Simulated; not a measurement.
**BN: response to strain**

Aim: deform BN (zz strain of -2 %) and compute stress, forces and field gradients with LAPW, PAW and all-electron datasets made for the crystal.

Computed with an electronic-structure code (DFT PBE, scalar-relativistic, unless a step's input says otherwise).

## 1. The system as given

It takes space group F-43m (No. 216, cubic). The conventional cell has a = 3.615 Å, b = 3.615 Å, c = 3.615 Å, α = 90.00°, β = 90.00°, γ = 90.00°. Around B (site symmetry -43m) lie 4 N at 1.57 Å. N (site symmetry -43m) is surrounded by 4 B at 1.57 Å.

As a file:

```
B N
1.0
     0.00000    1.80750    1.80750
     1.80750    0.00000    1.80750
     1.80750    1.80750    0.00000
B N
1 1
Direct
  0.00000 0.00000 0.00000
  0.75000 0.75000 0.75000
```

Atoms are numbered in the order of the input: B1, N2.

## 2. The deformed structure

Space group F-43m before, I-4m2 after.

## 3. All-electron LAPW

input.yaml

```yaml
crystal:
  lattice:
    - [0.0, 1.8075, 1.77135]
    - [1.8075, 0.0, 1.77135]
    - [1.8075, 1.8075, 0.0]
  atoms:
    - { symbol: B, position: [0.0, 0.0, 0.0] }
    - { symbol: "N", position: [0.75, 0.75, 0.75] }
kpoints:
  mp_grid: { grid: [13, 13, 13] }
  band_path:
    path:
      - [0.0, 0.0, 0.0]
      - [0.0, 0.5, 0.5]
      - [0.25, 0.75, 0.5]
      - [0.0, 0.5, 0.0]
      - [0.0, 0.0, 0.0]
      - [0.5, 0.5, 0.0]
      - [0.3801541025, 0.6198458975, 0.0]
      - [-0.3801541025, 0.3801541025, 0.0]
      - [0.0, 0.0, 0.0]
    npoints: 5
scf:
  occupations: { method: fermi_dirac, width: 0.03 }
hamiltonian:
  xc: pbe
  pseudopotentials: { kind: all_electron, lapw: { basis_error: 0.001 } }
output:
  forces: true
  stress: true
  eigenvalues: true
```

Launch:

```sh
> dft run input.yaml --threads 1 --pin off --max-ram 3072MiB --backend cpu --events-out ev --progress --plain --runs-dir out
```

Standard output (excerpt; [...] marks lines left out):

```text
LAPW: plane waves up to 10.926 Å⁻¹, error target 1.0e-3 eV per atom; small_component_spin mean_spin; B in spheres of 0.732 Å, 5 of its electrons in bands, Dirac shells []; N in spheres of 0.823 Å, 7 of its electrons in bands, Dirac shells []
[...]
Pseudopotentials: kind: all_electron
Pseudopotential: B, LAPW, valence charge 5, Koelling and Harmon's equation, gaussian nucleus
Pseudopotential: N, LAPW, valence charge 7, Koelling and Harmon's equation, gaussian nucleus
Functional definition: PBE
[...]
Crystal: 2 atoms, lattice volume = 11.574 Å³
Basis set: ecut = 454.830096647886 eV, 259 PW (Γ), exchange–correlation at level 2
Bands: 10, of which v1, the nominal top of the filled ones, is band 6 counted from 1 (5 counted from 0)
Symmetry: 8 space group operations
Space group: I-4m2 (ITA 119), of the structure as read, at distance tolerance 2.3e-5 Å
k-points: 196 of 2197 (time reversal used)
[...]
SCF iter   1: F=—  HF=-2169.636253 eV  |F-HF|=—  |Δ(HF+E_count)|=         —  Δρ=1.57e-1  dr2=2.22e0  ethr=1.85e-2  ⟨swp⟩=2.0  Hψ=15088  notcnv=0
[...]
the basis was enlarged: its passes take 45.4 KiB over the memory plan, 1 of 1 planned eigensolver slots
[...]
SCF iter   7: F=-2168.672705 eV  HF=-2168.672705 eV  |F-HF|=3.19e-10  |Δ(HF+E_count)|=   1.96e-7  Δρ=7.03e-6  dr2=4.46e-9  ethr=2.79e-8  ⟨swp⟩=2.1  Hψ=5101  notcnv=0
[...]
NSCF: frozen V_eff on 41 k-points
SCF converged after 7 iterations
Free energy (F): -2168.672705 eV
[...]
E sigma→0 (E₀):  -2168.672705 eV
Fermi energy:    14.021161 eV
[...]
--- Forces (eV/Å), atoms counted from 1 ---
  atom   1  B     -0.00000000     0.00000000     0.00000000
  atom   2  N      0.00000000     0.00000000     0.00000000
[...]
--- Stress (GPa, compression-positive) ---
        6.942648       0.000000       0.000000
        0.000000       6.942648       0.000000
        0.000000       0.000000      19.254302
  P = ⅓ Tr σ = 11.0465 GPa (110.465 kbar)
--- Band table (eV; the first three rows and the last of 196) ---
  k-point 0: bands = ["-363.3354", "-160.7170", "-8.6615", "11.7324", "11.7324", "11.9280", "20.6294", "20.7741", "20.7741", "22.4795"]
[...]
```

It took 15 s on 1 thread of Intel Xeon Platinum 8488C (Sapphire Rapids), shared host; peak memory 0.37 GiB.

Read from it: pressure 11.05 GPa; gap 4.13 eV, indirect from Γ to M.

## 4. Frozen-core PAW

input.yaml

```yaml
crystal:
  lattice:
    - [0.0, 1.8075, 1.77135]
    - [1.8075, 0.0, 1.77135]
    - [1.8075, 1.8075, 0.0]
  atoms:
    - { symbol: B, position: [0.0, 0.0, 0.0] }
    - { symbol: "N", position: [0.75, 0.75, 0.75] }
kpoints:
  mp_grid: { grid: [13, 13, 13] }
scf:
  occupations: { method: fermi_dirac, width: 0.03 }
hamiltonian:
  xc: pbe
  pseudopotentials: { kind: paw }
output:
  forces: true
  stress: true
  eigenvalues: true
  efg: { contact_densities: true }
```

Launch:

```sh
> dft run input.yaml --threads 1 --pin off --max-ram 3072MiB --backend cpu --events-out ev --progress --plain --runs-dir out
```

Standard output:

```text
Engine: dft
Pseudopotentials: kind: paw
Pseudopotential: B, paw, valence charge 3, recommended cutoff 420 eV (normal)
Pseudopotential: N, paw, valence charge 5, recommended cutoff 420 eV (normal)
[... 1 set-up line as earlier in the session ...]
  parameter kappa = 0.804
  parameter beta = 0.06672455060314922
  exchange = pbe_x(kappa = kappa, mu = beta*pi^2/3)
  correlation = pbe_c(beta = beta)
Crystal: 2 atoms, lattice volume = 11.574 Å³
Basis set: ecut = 420 eV, 241 PW (Γ), exchange–correlation on 36×36×36 points (8 copies of the dense FFT grid, shifted against one another)
Bands: 8, of which v1, the nominal top of the filled ones, is band 4 counted from 1 (3 counted from 0)
[... 2 set-up lines as earlier in the session ...]
k-points: 196 of 2197 (time reversal used)
Non-local potential: B, projectors of the file, l = 0: 2, l = 1: 2, l = 2: 1
Non-local potential: N, projectors of the file, l = 0: 2, l = 1: 2, l = 2: 1
PAW form: soft (Blöchl's): semilocal exchange-correlation on the pseudo side does not see the compensation charge
PAW one-centre angular grid: B, 110 points (default); XC on 64 Gauss nodes
PAW one-centre angular grid: N, 110 points (default); XC on 64 Gauss nodes
Initial density: superposition of atomic densities (neutral atoms: chi_scale 0, normalization atom), corrected by the library's trained network
Initial wavefunctions: pseudopotential atomic-orbital guess
Functional: x = pbe(κ = 0.804, μ = 0.2195149727645171), c = pbe(β = 0.06672455060314922)
SCF iter   1: F=—  HF=-542.258357 eV  |F-HF|=—  |Δ(HF+E_count)|=         —  Δρ=1.54e-3  dr2=9.69e-5  ethr=1.77e-3  ⟨swp⟩=4.6  Hψ=10071  notcnv=0
preconditioner: auto → none  [insulator: Δε(μ)=4.205 eV  Ē_g=20.298 eV  σ=0.030 eV  W_gap=1.00  n_scr=0 (ndim 8)  ℏωp=30.9 eV  f_vac=0.000  D(μ)=0.00/eV (n_scr^D=0)  ε∞_Penn≈3.3]
SCF iter   2: F=—  HF=-542.258559 eV  |F-HF|=—  |Δ(HF+E_count)|=   2.02e-4  Δρ=8.25e-4  dr2=2.20e-5  ethr=1.21e-6  ⟨swp⟩=2.0  Hψ=3920  notcnv=0
SCF iter   3: F=—  HF=-542.258636 eV  |F-HF|=—  |Δ(HF+E_count)|=   7.68e-5  Δρ=3.01e-4  dr2=8.28e-6  ethr=2.75e-7  ⟨swp⟩=2.3  Hψ=2281  notcnv=0
iter 4 did not close the SCF: its close was put off for the readings that it lacked (scf_convergence_deferred on its scf_iter line)
SCF iter   4: F=-542.258636 eV  HF=-542.258636 eV  |F-HF|=3.99e-8  |Δ(HF+E_count)|=   4.15e-7  Δρ=3.22e-5  dr2=3.03e-8  ethr=1.03e-7  ⟨swp⟩=2.7  Hψ=2424  notcnv=0
iter 5 did not close the SCF: its close was put off for the readings that it lacked (scf_convergence_deferred on its scf_iter line)
SCF iter   5: F=-542.258636 eV  HF=-542.258636 eV  |F-HF|=1.06e-8  |Δ(HF+E_count)|=   3.26e-8  Δρ=1.33e-5  dr2=5.14e-9  ethr=3.78e-10  ⟨swp⟩=1.6  Hψ=1817  notcnv=0
SCF iter   6: F=-542.258636 eV  HF=-542.258636 eV  |F-HF|=5.23e-12  |Δ(HF+E_count)|=   1.18e-8  Δρ=5.83e-7  dr2=1.56e-11  ethr=6.43e-11  ⟨swp⟩=1.3  Hψ=4717  notcnv=0
SCF 1 converged in 6 iterations: F = -542.258636 eV  dr2 = 1.56e-11
SCF converged after 6 iterations
Free energy (F): -542.258636 eV
Harris-Foulkes:  -542.258636 eV  (|F-HF|=5.23e-12)
Internal energy: -542.258636 eV  (E = F + TS)
E sigma→0 (E₀):  -542.258636 eV
Fermi energy:    13.734892 eV
--- Per-component energies (eV) ---
  E_band       = 28.262064
  E_kinetic    = 186.822134
  E_local      = -173.273646  (includes V_loc(G=0)·N_el)
  E_nonlocal   = 56.759463
  E_hartree    = 48.575110
  E_xc         = -93.742996
  E_vxc        = -116.619648  (∫ρ·V_xc dr)
  E_paw        = -206.572551  (= ΣΔE_a)
  E_vpaw       = -22.576569  (= ΣTr[D̂ρ^β])
  E_aug_tail   = 0.000103  (compensation charges beyond the density's cutoff)
  E_ewald      = -360.826252
  E_smearing   = -0.000000  (= −TS)
  E_closure    = -0.000000  (closes the sum)
  Σ components = -542.258636   (vs F -542.258636, Δ=0.00e0)
--- Forces (eV/Å), atoms counted from 1 ---
  atom   1  B     -0.00000000     0.00000000    -0.00000000
  atom   2  N      0.00000000    -0.00000000     0.00000000
  max |Σ_I F_I| component: 3.89e-16 eV/Å
--- Stress (GPa, compression-positive) ---
        6.939291       0.000000      -0.000000
        0.000000       6.939291       0.000000
       -0.000000       0.000000      19.230667
  P = ⅓ Tr σ = 11.0364 GPa (110.364 kbar)
--- PAW observables at the nuclei: V_zz in 10²¹ V/m², potentials from the cell's mean, atoms counted from 1 ---
  atom   1  B  V_zz =    +0.053045   η = 0.0000   by run symmetry: allowed
            electrostatic potential = -328.106654 V   contact ρ = 485.950663 e/Å³
  atom   2  N  V_zz =    -0.332135   η = 0.0000   by run symmetry: allowed
            electrostatic potential = -518.265102 V   contact ρ = 1411.140380 e/Å³
--- Band table (eV; the first three rows and the last of 196) ---
  k-point 0: bands = ["-8.9545", "11.4442", "11.4442", "11.6409", "20.3441", "20.4881", "20.4881", "22.1571"]
  k-point 1: bands = ["-8.8079", "10.7033", "11.2789", "11.4331", "20.5392", "20.7255", "20.7405", "22.6304"]
  k-point 2: bands = ["-8.3727", "8.8225", "10.8648", "11.0451", "20.8997", "21.2891", "21.2996", "23.8031"]
  k-point 195: bands = ["-3.0597", "2.7392", "5.8827", "6.4033", "16.1803", "20.8992", "29.5248", "29.6168"]
```

It took 2.3 s on 1 thread of Intel Xeon Platinum 8488C (Sapphire Rapids), shared host; peak memory 0.36 GiB.

Read from it: pressure 11.04 GPa; gap on the k mesh 4.21 eV (an odd mesh misses the zone boundary); Vzz B1 0.05 (η = 0.00), N2 -0.33 (η = 0.00) (10²¹ V/m²).

## 5. Datasets made for this crystal

Edit input.yaml of step 4 so:

```diff
@@ -14,3 +14,3 @@
   xc: pbe
-  pseudopotentials: { kind: paw }
+  pseudopotentials: { kind: all_electron, datasets: crystal }
 output:
```

Launch:

```sh
> dft run input.yaml --threads 1 --pin off --max-ram 3072MiB --backend cpu --events-out ev --progress --plain --runs-dir out
```

Standard output (excerpt; [...] marks lines left out):

```text
[...]
[... 1 set-up line as earlier in the session ...]
Pseudopotential: B, paw, valence charge 5, recommended cutoff 540 eV (normal), Koelling and Harmon's equation, gaussian nucleus
Pseudopotential: N, paw, valence charge 5, recommended cutoff 540 eV (normal), Koelling and Harmon's equation, gaussian nucleus
[... 1 set-up line as earlier in the session ...]
[...]
Crystal: 2 atoms, lattice volume = 11.574 Å³
Basis set: ecut = 540 eV, 331 PW (Γ), exchange–correlation on 48×48×48 points (8 copies of the dense FFT grid, shifted against one another)
Bands: 8, of which v1, the nominal top of the filled ones, is band 4 counted from 1 (3 counted from 0)
[... 2 set-up lines as earlier in the session ...]
k-points: 196 of 2197 (time reversal used)
[...]
--- Forces (eV/Å), atoms counted from 1 ---
  atom   1  B     -0.00000000    -0.00000000     0.00000000
  atom   2  N      0.00000000    -0.00000000    -0.00000000
[...]
--- Stress (GPa, compression-positive) ---
        6.941270       0.000000       0.000000
        0.000000       6.941270       0.000000
        0.000000       0.000000      19.254077
  P = ⅓ Tr σ = 11.0455 GPa (110.455 kbar)
  It holds what live shells' own plane waves past their cutoff add
--- PAW observables at the nuclei: V_zz in 10²¹ V/m², potentials from the cell's mean, atoms counted from 1 ---
  atom   1  B  V_zz =    +0.055748   η = 0.0000   by run symmetry: allowed
            electrostatic potential = -328.158052 V   contact ρ = 485.957776 e/Å³
  atom   2  N  V_zz =    -0.322541   η = 0.0000   by run symmetry: allowed
            electrostatic potential = -518.277420 V   contact ρ = 1411.387677 e/Å³
--- Band table (eV; the first three rows and the last of 196) ---
  k-point 0: bands = ["-8.6616", "11.7323", "11.7323", "11.9278", "20.6294", "20.7740"]
[...]
```

Wall time 9.7 s (1 thread of Intel Xeon Platinum 8488C (Sapphire Rapids), shared host); peak memory 0.51 GiB.

Read from it: pressure 11.05 GPa; gap on the k mesh 4.21 eV (an odd mesh misses the zone boundary); Vzz B1 0.06 (η = 0.00), N2 -0.32 (η = 0.00) (10²¹ V/m²).

## 6. Side by side

Stress (GPa, compression positive):

```tsv
method	xx	yy	zz	yz	xz	xy
LAPW	6.94	6.94	19.25	0.00	0.00	0.00
PAW	6.94	6.94	19.23	0.00	0.00	0.00
crystal datasets	6.94	6.94	19.25	0.00	0.00	0.00
```

```
          method  pressure (GPa)  gap on the k mesh (eV)  Vzz B1 (10²¹ V/m²)  Vzz N2 (10²¹ V/m²)  SCF cycles, all passes
            LAPW           11.05                    4.21                   –                   –                       7
             PAW           11.04                    4.21                0.05               -0.33                       6
crystal datasets           11.05                    4.21                0.06               -0.32                       7
```

## 7. Summary of results

| quantity | value |
| --- | --- |
| pressure | LAPW 11.05, PAW 11.04, crystal datasets 11.05 GPa |
| largest shear or deviatoric stress (LAPW) | 8.21 GPa |

The largest part of the stress beyond the pressure is 8.21 GPa in size, in the zz component; the atoms are carried along and not relaxed. No run of the undeformed cell stands beside it, so the pressure holds what the given cell had before the change. PAW: stress within 0.02 GPa of LAPW. Crystal datasets: stress within 0.01 GPa of LAPW.
